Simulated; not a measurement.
# AcMgO3 (Pm-3m): an atom of O hops into a vacancy, part 2 of 3

Aim: the barrier for O5 to jump 2.80 Å into the empty O site beside it, in a 2×2×1 supercell of AcMgO3 (Pm-3m) with one O atom removed. Both ends are relaxed, then joined by a climbing-image band.

DFT PBEsol, scalar-relativistic, plane waves, PAW. The steps go on from the part before.

## 5. Relaxing the second end

O5 now sits on the site that was empty.

File input.yaml:

```yaml
crystal:
  lattice:
    - [7.9107845214, 0.0, 0.0]
    - [0.0, 7.9107845214, 0.0]
    - [0.0, 0.0, 3.9553922607]
  atoms:
    - { symbol: Ac, position: [0.0, 0.0, 0.0] }
    - { symbol: Mg, position: [0.25, 0.25, 0.5] }
    - { symbol: O, position: [0.25, 0.25, 0.0] }
    - { symbol: O, position: [0.25, 0.0, 0.5] }
    - { symbol: O, position: [-0.25, 0.5, 0.5] }
    - { symbol: Ac, position: [0.0, 0.5, 0.0] }
    - { symbol: Mg, position: [0.25, 0.75, 0.5] }
    - { symbol: O, position: [0.25, 0.75, 0.0] }
    - { symbol: O, position: [0.25, 0.5, 0.5] }
    - { symbol: O, position: [0.0, 0.75, 0.5] }
    - { symbol: Ac, position: [0.5, 0.0, 0.0] }
    - { symbol: Mg, position: [0.75, 0.25, 0.5] }
    - { symbol: O, position: [0.75, 0.25, 0.0] }
    - { symbol: O, position: [0.75, 0.0, 0.5] }
    - { symbol: O, position: [0.5, 0.25, 0.5] }
    - { symbol: Ac, position: [0.5, 0.5, 0.0] }
    - { symbol: Mg, position: [0.75, 0.75, 0.5] }
    - { symbol: O, position: [0.75, 0.75, 0.0] }
    - { symbol: O, position: [0.5, 0.75, 0.5] }
basis:
  ecutwfc: 600
  ecutrho_ratio: 5
kpoints:
  mp_grid: { grid: [2, 2, 4] }
hamiltonian:
  xc: pbesol
scf:
  occupations: { method: gaussian, width: 0.05 }
output:
  forces: true
  stress: true
  eigenvalues: true
relax:
  f_tol: 0.03
  max_steps: 30
```

The run is started by

```
$ dft run input.yaml --threads 8 --pin off --max-ram 12288MiB --backend cpu --events-out ev --progress --plain --runs-dir out
```

Log, shortened:

```text
Warning: output.stress: scf.convergence.dr2_threshold = 1e-7 eV (the SCF's general default) is looser than the 1.9e-9 eV advised for a printed stress (1e-10 eV for each atom of the cell: 19). What an SCF threshold leaves in a stress goes as its square root, and in the free energy as the [...]
Warning: RAYON_NUM_THREADS=8 ignored (pool sized by the plan → 8); use --threads N
[...]
Pseudopotentials: kind: paw
Pseudopotential: Ac, paw, valence charge 21, recommended cutoff 590 eV (normal), Ac.paw
Pseudopotential: Mg, paw, valence charge 10, recommended cutoff 420 eV (normal), Mg.paw
[...]
relax step   7: F+E_penalty+E_count = -77276.52504721 eV  Δ(F+E_penalty+E_count) = -5.705e-6 eV  max|allowed force component| = 6.333e-2 eV/Å  Δτ_max = 0.0000 Å  (10 SCF iters, accepted)
[...]
relax step   8: F+E_penalty+E_count = -77276.52498804 eV  Δ(F+E_penalty+E_count) = +5.917e-5 eV  max|allowed force component| = 9.249e-2 eV/Å  Δτ_max = 0.0235 Å  (10 SCF iters, rejected (line search))
[...]
SCF iter   5: F=—  HF=-77276.525648 eV  |F-HF|=—  |Δ(HF+E_count)|=   1.66e-5  Δρ=1.09e-4  dr2=4.21e-5  ethr=1.49e-7  ⟨swp⟩=1.8  Hψ=1283  notcnv=0  defer=149
```

## 6. The output, continued: one O removed and a neighbour moved into its place, atoms relaxed

The log, continued:

```text
SCF iter   6: F=—  HF=-77276.526198 eV  |F-HF|=—  |Δ(HF+E_count)|=   5.49e-4  Δρ=7.74e-5  dr2=2.28e-5  ethr=2.22e-8  ⟨swp⟩=1.5  Hψ=1226  notcnv=0  defer=149
SCF iter   7: F=—  HF=-77276.526195 eV  |F-HF|=—  |Δ(HF+E_count)|=   2.19e-6  Δρ=5.11e-5  dr2=9.94e-6  ethr=1.20e-8  ⟨swp⟩=1.2  Hψ=1221  notcnv=0  defer=149
SCF iter   8: F=—  HF=-77276.526194 eV  |F-HF|=—  |Δ(HF+E_count)|=   1.44e-6  Δρ=1.84e-5  dr2=1.04e-6  ethr=5.23e-9  ⟨swp⟩=2.0  Hψ=1509  notcnv=0  defer=149
SCF iter   9: F=—  HF=-77276.526194 eV  |F-HF|=—  |Δ(HF+E_count)|=   1.35e-7  Δρ=7.37e-6  dr2=1.99e-7  ethr=5.45e-10  ⟨swp⟩=2.0  Hψ=1698  notcnv=0  defer=149
SCF iter  10: F=-77276.526194 eV  HF=-77276.526194 eV  |F-HF|=6.80e-8  |Δ(HF+E_count)|=   2.54e-8  Δρ=4.89e-6  dr2=7.35e-8  ethr=5.26e-11  ⟨swp⟩=13.0  Hψ=6170  notcnv=0
SCF 9 converged in 10 iterations: F = -77276.526194 eV  dr2 = 7.35e-8
relax step   9: F+E_penalty+E_count = -77276.52619372 eV  Δ(F+E_penalty+E_count) = -1.147e-3 eV  max|allowed force component| = 1.021e-2 eV/Å  Δτ_max = 0.0118 Å  (10 SCF iters, accepted)
SCF converged after 10 iterations
Free energy (F): -77276.526194 eV
Harris-Foulkes:  -77276.526194 eV  (|F-HF|=6.80e-8)
Internal energy: -77276.500395 eV  (E = F + TS)
E sigma→0 (E₀):  -77276.513294 eV
Entropy (-TS):   -0.025799 eV (-1.358 meV/atom)
Fermi energy:    11.645510 eV
--- Per-component energies (eV) ---
  E_band       = -3144.326927
  E_kinetic    = 3834.911966
  E_local      = -19967.177654  (includes V_loc(G=0)·N_el)
  E_nonlocal   = 3452.748328
  E_hartree    = 6932.384663
  E_xc         = -3387.630549
  E_vxc        = -2094.369347  (∫ρ·V_xc dr)
  E_paw        = -48709.594289  (= ΣΔE_a)
  E_vpaw       = -2235.216232  (= ΣTr[D̂ρ^β])
  E_aug_tail   = 0.004477  (compensation charges beyond the density's cutoff)
  E_ewald      = -19433.722190
  E_core_change = 1.574852  (= ΣΔE_core)
  E_smearing   = -0.025799  (= −TS)
  E_closure    = -0.000000  (closes the sum)
  Σ components = -77276.526194   (vs F -77276.526194, Δ=0.00e0)
--- Forces (eV/Å), atoms counted from 1 ---
  atom   1  Ac     0.00000000    -0.00819760     0.00000000
  atom   2  Mg     0.00173398     0.00000000     0.00000000
  atom   3  O     -0.01020620     0.00000000     0.00000000
  atom   4  O     -0.00319563    -0.00050826     0.00000000
  atom   5  O      0.00319563     0.00050826     0.00000000
  atom   6  Ac     0.00000000     0.00819760     0.00000000
  atom   7  Mg     0.00117363     0.00000000     0.00000000
  atom   8  O      0.00200564     0.00000000     0.00000000
  atom   9  O     -0.00319563     0.00050826     0.00000000
  atom  10  O      0.00000000     0.00000000     0.00000000
  atom  11  Ac     0.00000000     0.00408351     0.00000000
  atom  12  Mg    -0.00173398     0.00000000     0.00000000
  atom  13  O      0.01020620     0.00000000     0.00000000
  atom  14  O      0.00319563    -0.00050826     0.00000000
  atom  15  O      0.00000000     0.00000000     0.00000000
  atom  16  Ac     0.00000000    -0.00408351     0.00000000
  atom  17  Mg    -0.00117363     0.00000000     0.00000000
  atom  18  O     -0.00200564     0.00000000     0.00000000
  atom  19  O      0.00000000     0.00000000     0.00000000
  max |Σ_I F_I| component: 4.34e-19 eV/Å
--- Stress (GPa, compression-positive) ---
       -1.313192       0.000000       0.000000
        0.000000       2.796985       0.000000
        0.000000       0.000000      -0.882968
  P = ⅓ Tr σ = 0.2003 GPa (2.003 kbar)
--- Band table (eV; the first three rows and the last of 12) ---
  k-point 0: bands = ["-60.2435", "-60.2435", "-60.2412", "-60.2407", "-60.2404", "-60.2404", "-60.2362", "-60.2361", "-60.2353", "-60.2352", "-59.8356", "-59.8356", "-59.4234", "-59.4233", "-59.4212", "-59.4208", "-59.4058", "-59.4056", "-59.4047", "-59.4047", "-59.4013", "-59.4012", "-59.3557", "-59.3556", "-26.8521", "-26.8480", "-26.7794", "-26.7791", "-26.7710", "-26.7706", "-26.3311", "-26.3277", "-26.3272", "-26.3268", "-26.3265", "-26.3248", "-21.1686", "-21.1140", "-20.4512", "-20.3886", "-5.5768", "-5.5055", "-4.9368", "-4.7897", "-4.6331", "-4.3725", "-4.1657", "-4.1346", "-3.8367", "-3.7306", "-3.6621", "-0.7142", "-0.6859", "-0.6855", "-0.5950", "-0.5155", "-0.3846", "-0.1527", "-0.1089", "0.0462", "0.1596", "0.4490", "0.6056", "7.9802", "8.1616", "8.4933", "8.4968", "8.5425", "8.5886", "9.0128", "9.0345", "9.2125", "9.2292", "9.2304", "9.5011", "9.5512", "9.6147", "9.6222", "9.7304", "9.7699", "10.2569", "10.4381", "10.4825", "10.5028", "10.5819", "10.6295", "10.7268", "10.8278", "10.9104", "11.0024", "11.1622", "11.1965", "11.2357", "11.6758", "11.7371", "11.9145", "15.0603", "15.4433", "16.1804", "17.3456", "17.5240", "17.9617", "18.0945", "18.4311", "18.4554", "18.4722", "18.5465", "18.6270", "18.7330", "18.7665", "19.0018", "19.1400", "19.1947", "19.3226"]
  k-point 1: bands = ["-60.2434", "-60.2433", "-60.2412", "-60.2406", "-60.2405", "-60.2404", "-60.2362", "-60.2361", "-60.2353", "-60.2352", "-59.8356", "-59.8356", "-59.4235", "-59.4234", "-59.4210", "-59.4206", "-59.4058", "-59.4056", "-59.4048", "-59.4048", "-59.4013", "-59.4012", "-59.3556", "-59.3556", "-26.8519", "-26.8479", "-26.7817", "-26.7814", "-26.7708", "-26.7705", "-26.3308", "-26.3300", "-26.3295", "-26.3275", "-26.3270", "-26.3247", "-21.1470", "-21.0949", "-20.4266", "-20.3664", "-5.4411", "-5.2327", "-4.9754", "-4.7398", "-4.4272", "-4.4226", "-4.3113", "-4.2857", "-4.0727", "-3.8345", "-3.8223", "-0.9103", "-0.8875", "-0.8731", "-0.6036", "-0.5462", "-0.4429", "-0.1173", "-0.0639", "-0.0423", "0.0234", "0.3425", "0.4043", "7.4336", "8.0489", "8.4550", "8.5201", "8.5526", "8.7867", "8.7921", "8.9017", "9.0660", "9.1586", "9.2670", "9.6862", "9.8799", "9.8877", "10.0061", "10.1692", "10.1872", "10.2036", "10.2195", "10.5453", "10.5636", "10.6327", "10.6675", "10.8060", "10.9222", "10.9877", "11.0084", "11.0969", "11.1611", "11.3069", "11.3624", "11.4153", "11.7020", "15.8829", "16.3211", "16.9472", "17.5852", "17.8745", "18.1738", "18.3632", "18.5655", "18.5933", "18.6700", "18.7078", "18.7829", "18.7857", "18.8885", "19.0450", "19.2586", "19.2611", "19.3999"]
  k-point 2: bands = ["-60.2432", "-60.2432", "-60.2411", "-60.2406", "-60.2405", "-60.2405", "-60.2362", "-60.2361", "-60.2354", "-60.2353", "-59.8356", "-59.8355", "-59.4235", "-59.4234", "-59.4209", "-59.4204", "-59.4058", "-59.4055", "-59.4048", "-59.4048", "-59.4013", "-59.4012", "-59.3556", "-59.3556", "-26.8518", "-26.8478", "-26.7840", "-26.7836", "-26.7707", "-26.7704", "-26.3331", "-26.3325", "-26.3305", "-26.3272", "-26.3268", "-26.3245", "-21.1253", "-21.0757", "-20.4017", "-20.3439", "-5.4737", "-4.8096", "-4.7691", "-4.7604", "-4.6666", "-4.3240", "-4.3202", "-4.3030", "-4.1746", "-4.1408", "-3.8961", "-1.3395", "-1.2374", "-1.2301", "-0.5301", "-0.5158", "-0.4191", "-0.0877", "-0.0402", "0.0187", "0.0406", "0.1505", "0.3685", "6.9602", "7.7341", "8.0009", "8.1040", "8.3295", "8.7061", "8.8567", "9.3280", "9.3630", "9.5171", "9.5806", "9.6065", "9.6911", "9.7381", "9.7465", "9.8413", "10.3147", "10.3273", "10.4723", "10.5024", "10.6044", "10.7738", "11.0195", "11.0794", "11.1258", "11.1490", "11.1704", "11.2191", "11.2709", "11.4951", "11.5047", "11.5875", "11.6612", "15.7644", "17.4433", "17.6022", "17.6928", "18.1115", "18.1582", "18.5435", "18.5855", "18.7144", "18.7434", "18.7502", "18.7735", "18.9533", "19.0193", "19.0620", "19.1346", "19.2217", "19.4958"]
  k-point 11: bands = ["-60.2432", "-60.2432", "-60.2411", "-60.2407", "-60.2405", "-60.2405", "-60.2362", "-60.2362", "-60.2354", "-60.2353", "-59.8355", "-59.8355", "-59.4235", "-59.4234", "-59.4208", "-59.4205", "-59.4057", "-59.4056", "-59.4048", "-59.4048", "-59.4013", "-59.4012", "-59.3556", "-59.3556", "-26.8512", "-26.8484", "-26.7838", "-26.7837", "-26.7706", "-26.7704", "-26.3328", "-26.3328", "-26.3275", "-26.3275", "-26.3270", "-26.3270", "-21.1154", "-21.0848", "-20.3888", "-20.3585", "-5.2472", "-4.9680", "-4.7653", "-4.6733", "-4.6416", "-4.6318", "-4.4704", "-4.2280", "-4.0624", "-4.0020", "-3.9854", "-1.0136", "-0.9660", "-0.9274", "-0.8595", "-0.8193", "-0.5707", "-0.2571", "-0.2151", "-0.0686", "-0.0008", "0.2553", "0.4846", "7.5438", "7.5439", "7.6087", "8.3753", "8.5093", "8.8609", "8.9201", "9.2757", "9.3115", "9.6806", "9.7757", "9.8868", "9.9358", "9.9427", "10.0050", "10.0436", "10.0832", "10.1182", "10.1406", "10.6446", "10.6595", "10.6953", "10.7388", "10.9577", "10.9816", "10.9995", "11.1432", "11.2309", "11.2510", "11.2818", "11.3076", "11.3941", "11.4464", "16.0902", "17.6922", "17.7915", "17.9712", "18.3030", "18.3248", "18.5155", "18.5765", "18.6583", "18.6920", "18.7047", "18.7206", "18.7745", "18.7913", "18.7969", "19.1572", "19.3667", "19.3778"]
--- Relaxed structure (9 steps of the walk, 7 accepted, 0 SCFs on fresh bases) ---
  F+E_penalty+E_count = -77276.52619372 eV   max|allowed force component| = 1.021e-2 eV/Å
  atoms:
    - { symbol: Ac, position: [-3.2315816329730157e-19, -0.01592721511370998, 0.0] }
    - { symbol: Mg, position: [0.2546127644460389, 0.25, 0.5] }
    - { symbol: O, position: [0.18961259921422846, 0.25, 0.0] }
    - { symbol: O, position: [0.23083705753749115, 0.004312833440998996, 0.5] }
    - { symbol: O, position: [-0.23083705753749115, 0.495687166559001, 0.5] }
    - { symbol: Ac, position: [-3.231581632973016e-19, 0.51592721511371, 0.0] }
    - { symbol: Mg, position: [0.25027297851439156, 0.75, 0.5] }
    - { symbol: O, position: [0.2634032359883649, 0.75, 0.0] }
    - { symbol: O, position: [0.23083705753749115, 0.495687166559001, 0.5] }
    - { symbol: O, position: [-3.231581632973016e-19, 0.75, 0.5] }
    - { symbol: Ac, position: [0.5, -0.013933932141732984, 0.0] }
    - { symbol: Mg, position: [0.7453872355539609, 0.25, 0.5] }
    - { symbol: O, position: [0.8103874007857716, 0.25, 0.0] }
    - { symbol: O, position: [0.7691629424625087, 0.004312833440998996, 0.5] }
    - { symbol: O, position: [0.5, 0.25, 0.5] }
    - { symbol: Ac, position: [0.5, 0.5139339321417331, 0.0] }
    - { symbol: Mg, position: [0.7497270214856083, 0.75, 0.5] }
    - { symbol: O, position: [0.736596764011635, 0.75, 0.0] }
    - { symbol: O, position: [0.5, 0.75, 0.5] }
```

Wall time 62 s (8 threads of Arm Neoverse V2, shared host); peak memory 2.7 GiB.

The steps of the relaxation:

```tsv
step	energy from step 1 (eV/cell)	largest force component (eV/Å)
1	0.0000	2.7562
2	-1.2947	1.1936
3	-1.7975	0.5250
4	-1.9191	0.3501
5	-1.9476	0.0633
6x	-1.9476	0.0895
7	-1.9476	0.0633
8x	-1.9476	0.0925
9	-1.9488	0.0102
```

Step 1 is the start. 2 steps were tried and not accepted (marked x).

The largest move, 0.48 Å, is shared by several atoms, O13 among them.

(Continued in part 3 of 3.)
